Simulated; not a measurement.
# Al2Te5: one candidate structure, part 3 of 3

Aim: relax Al2Te5 from this start, structure listed in a database for this formula (C2/m, No. 12), and see where it ends.

DFT PBE, scalar-relativistic, plane waves, PAW. Earlier steps stand in the parts before.

**6. Results**

What follows sums up all 3 parts. Changes of volume or cell count from the first structure of part 1.

Formation energies count from the elements, computed with the same settings in runs not shown here.

```
                          quantity                                                                         value
               cell (conventional)  a = 14.980 Å, b = 4.194 Å, c = 10.612 Å, α = 90.00°, β = 129.39°, γ = 90.00°
                       space group                                                                 C2/m (No. 12)
                            volume                                                                 36.81 Å³/atom
                   gap on the mesh                                                                       1.05 eV
formation energy from the elements                                                                -0.331 eV/atom
```

**Reading.** The space group stayed C2/m, and from the first guess the volume went from 34.33 to 36.81 Å³/atom. With -0.33 eV/atom it lies under the elements, which doesn't yet make it stable against other compounds of them. Spin-orbit coupling is left out, which matters for the bands of Te.

These are semilocal Kohn-Sham gaps, which aren't the measured quantity. Such gaps usually fall short of the measured ones; spin-orbit coupling, left out here, narrows gaps with Te, so the two errors partly cancel.

Timing: 5 timed runs behind this (inputs of 7 atoms; 1 unconverged or failed) lasted 16 s to 6.7 min of wall time each (median 2 min), on one thread of Intel Xeon Platinum 8375C (Ice Lake). For example: PBE single point, 16 s; PBE cell relaxation (2 runs), 2 to 6.7 min each. Launch command: `dft run input.yaml --threads 1 --pin off --max-ram 2560MiB --backend cpu --events-out ev --progress --plain --runs-dir out`. This isn't a like-for-like benchmark. The hosts were shared with other jobs. The program was a development build.
